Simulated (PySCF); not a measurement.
# AgH (SMILES [AgH]): SVWN5/def2-TZVPP (core potential)

Aim: the vertical ionisation energy of AgH at SVWN5/def2-TZVPP (core potential), from 2 runs. The job is set up through a Python script.

The results are computed with PySCF 2.14.0.

2 further runs of the same task are left out: 2 set aside as unsound or not needed.

### Step 1. The structure to begin with

AgH: 2 atoms, total charge 0, spin state singlet. SMILES: `[AgH]`. Geometry: the measured bond length.

Bond lengths: Ag1–H2 1.618 Å.

### Step 2. The energy at SVWN5/def2-TZVPP (core potential)

File calc.py:

```python
from pyscf import gto, dft

mol = gto.Mole()
mol.atom = '''
Ag     0.000000     0.000000     0.000000
H      0.000000     0.000000     3.057766
'''
mol.basis = 'def2-tzvpp'
mol.verbose = 4
mol.ecp = {'Ag': 'def2-svp'}
mol.max_memory = 1860
mol.unit = 'bohr'
mol.build()

ks = dft.RKS(mol, xc='svwn')
ks.grids.level = 5
ks.conv_tol = 1e-10
ks.kernel()
if not ks.converged:
    ks = ks.newton().run(ks.mo_coeff, ks.mo_occ)

e_tot = ks.e_tot
print('Final energy', e_tot)
```

Command:

```sh
OMP_NUM_THREADS=1 python calc.py
```

Output:

```text
PySCF version 2.14.0

[INPUT] num. atoms = 2
[INPUT] num. electrons = 20
[INPUT] charge = 0
[INPUT] spin (= nelec alpha-beta = 2S) = 0
[INPUT] symmetry False subgroup None
[INPUT] Mole.unit = bohr
[INPUT] Symbol           X                Y                Z      unit          X                Y                Z       unit  Magmom
[INPUT]  1 Ag     0.000000000000   0.000000000000   0.000000000000 AA    0.000000000000   0.000000000000   0.000000000000 Bohr   0.0
[INPUT]  2 H      0.000000000000   0.000000000000   1.618100083526 AA    0.000000000000   0.000000000000   3.057766000000 Bohr   0.0

nuclear repulsion = 6.21368672422939
number of shells = 22
number of NR pGTOs = 97
number of NR cGTOs = 70
basis = def2-tzvpp
ecp = {'Ag': 'def2-svp'}

******** <class 'pyscf.dft.rks.RKS'> ********
method = RKS
initial guess = minao
damping factor = 0
level_shift factor = 0
DIIS = <class 'pyscf.scf.diis.CDIIS'>
diis_start_cycle = 1
diis_space = 8
diis_damp = 0
SCF conv_tol = 1e-10
SCF conv_tol_grad = None
SCF max_cycles = 50
direct_scf = True
direct_scf_tol = 1e-13
XC library pyscf.dft.libxc version 7.0.0
    S. Lehtola, C. Steigemann, M. J.T. Oliveira, and M. A.L. Marques.,  SoftwareX 7, 1–5 (2018)
XC functionals = svwn
    P. A. M. Dirac.,  Math. Proc. Cambridge Philos. Soc. 26, 376 (1930)
    F. Bloch.,  Z. Phys. 57, 545 (1929)
    S. H. Vosko, L. Wilk, and M. Nusair.,  Can. J. Phys. 58, 1200 (1980)
radial grids:
    Treutler-Ahlrichs [JCP 102, 346 (1995); DOI:10.1063/1.469408] (M4) radial grids

becke partition: Becke, JCP 88, 2547 (1988); DOI:10.1063/1.454033
pruning grids: <function nwchem_prune>
grids dens level: 5
symmetrized grids: False
atomic radii adjust function: <function treutler_atomic_radii_adjust>
small_rho_cutoff = 0
Set gradient conv threshold to 1e-05
Initial guess from minao.
tot grids = 71736
init E= -136.625331742005
  HOMO = -0.844663322112855  LUMO = -0.637623041825531  gap/eV = 5.63385
cycle= 1 E= -145.574867890938  delta_E= -8.95  |g|= 3.42  |ddm|=  5.2
  HOMO = 0.205995562740175  LUMO = 0.230259868331901  gap/eV = 0.66027
cycle= 2 E= -126.13003822108  delta_E= 19.4  |g|=  6.5  |ddm|= 19.9
  HOMO = -0.619256153593712  LUMO = -0.430141279455738  gap/eV = 5.14608
cycle= 3 E= -146.662904246946  delta_E= -20.5  |g|= 1.82  |ddm|= 19.5
  HOMO = -0.193606571551438  LUMO = -0.0751122229878525  gap/eV = 3.22440
cycle= 4 E= -147.088061618351  delta_E= -0.425  |g|= 0.942  |ddm|= 3.19
  HOMO = -0.191422304098464  LUMO = -0.0951650259895507  gap/eV = 2.61929
cycle= 5 E= -147.272586232266  delta_E= -0.185  |g|= 0.332  |ddm|= 1.01
  HOMO = -0.232320228589871  LUMO = -0.114285859969149  gap/eV = 3.21188
cycle= 6 E= -147.295646397152  delta_E= -0.0231  |g|= 0.0948  |ddm|= 0.384
  HOMO = -0.225940673181298  LUMO = -0.113603798584942  gap/eV = 3.05684
cycle= 7 E= -147.297366522347  delta_E= -0.00172  |g|= 0.0088  |ddm|= 0.0739
  HOMO = -0.225576407194658  LUMO = -0.113771915228563  gap/eV = 3.04236
cycle= 8 E= -147.297377699605  delta_E= -1.12e-05  |g|= 0.00226  |ddm|= 0.00701
  HOMO = -0.225340816779004  LUMO = -0.113653143577614  gap/eV = 3.03918
cycle= 9 E= -147.297378453487  delta_E= -7.54e-07  |g|= 0.000442  |ddm|= 0.00223
  HOMO = -0.225357399674505  LUMO = -0.113654875987517  gap/eV = 3.03958
cycle= 10 E= -147.297378551196  delta_E= -9.77e-08  |g|= 8.87e-05  |ddm|= 0.000989
  HOMO = -0.225362136869108  LUMO = -0.113658149121383  gap/eV = 3.03962
cycle= 11 E= -147.2973785535  delta_E= -2.3e-09  |g|= 5.51e-06  |ddm|= 0.000121
  HOMO = -0.225361300481482  LUMO = -0.11365726315964  gap/eV = 3.03962
cycle= 12 E= -147.29737855351  delta_E= -9.89e-12  |g|= 5.57e-07  |ddm|= 9.48e-06
  HOMO = -0.225361105771517  LUMO = -0.113657173725067  gap/eV = 3.03962
Extra cycle  E= -147.29737855351  delta_E= -5.68e-14  |g|= 1.02e-06  |ddm|= 1.24e-06
converged SCF energy = -147.29737855351
Final energy -147.2973785535097
```

Run time: 3 s. Hardware: 1 thread of Arm Neoverse V1, shared host; peak memory 0.21 GiB.

### Step 3. The doublet cation

File run.py:

```python
from pyscf import gto, dft

mol = gto.M(
    atom='''
Ag   0.000000   0.000000   0.000000
H    0.000000   0.000000   1.618100
''',
    spin=1,
    charge=1,
    ecp={'Ag': 'def2-svp'},
    verbose=4,
    max_memory=1860,
    basis='def2-tzvpp',
)

ks = dft.UKS(mol, xc='svwn')
ks.grids.level = 5
ks.conv_tol = 1e-10
ks.kernel()
if not ks.converged:
    ks = ks.newton().run(ks.mo_coeff, ks.mo_occ)

energy = ks.e_tot
print('E(%s) = %.9f' % ('SVWN5', energy))
```

Command:

```sh
OMP_NUM_THREADS=1 python run.py
```

Output:

```text
PySCF version 2.14.0

[INPUT] num. atoms = 2
[INPUT] num. electrons = 19
[INPUT] charge = 1
[INPUT] spin (= nelec alpha-beta = 2S) = 1
[INPUT] symmetry False subgroup None
[INPUT] Mole.unit = angstrom
[INPUT] Symbol           X                Y                Z      unit          X                Y                Z       unit  Magmom
[INPUT]  1 Ag     0.000000000000   0.000000000000   0.000000000000 AA    0.000000000000   0.000000000000   0.000000000000 Bohr   0.0
[INPUT]  2 H      0.000000000000   0.000000000000   1.618100000000 AA    0.000000000000   0.000000000000   3.057765842159 Bohr   0.0

nuclear repulsion = 6.21368704497868
number of shells = 22
number of NR pGTOs = 97
number of NR cGTOs = 70
basis = def2-tzvpp
ecp = {'Ag': 'def2-svp'}

[... 85 lines left out ...]
converged SCF energy = -146.935664864568  <S^2> = 0.75327052  2S+1 = 2.0032679
E(SVWN5) = -146.935664865
```

It took 4.8 s on 1 thread of Arm Neoverse V1, shared host; peak memory 0.21 GiB.

### Step 4. Summary of results

Level: SVWN5/def2-TZVPP (core potential).

| quantity | value |
| --- | --- |
| singlet AgH: total energy | -147.29738 Eh |
| singlet AgH: dipole moment | 2.12 D |
| singlet AgH: HOMO energy | -6.13 eV |
| singlet AgH: LUMO energy | -3.09 eV |
| singlet AgH: HOMO–LUMO gap | 3.04 eV |
| doublet cation: total energy | -146.93566 Eh |
| doublet cation: HOMO energy (highest over α and β) | -14.60 eV |
| doublet cation: LUMO energy (lowest over α and β) | -13.60 eV |
| doublet cation: ⟨S²⟩ | 0.753 |
| vertical ionisation energy (to the doublet cation) | 9.843 eV |

**Reading.** Removing an electron at fixed nuclei costs 9.84 eV (950 kJ/mol). The negative HOMO energy of the first species, 6.13 eV, lies 3.71 eV below that difference.
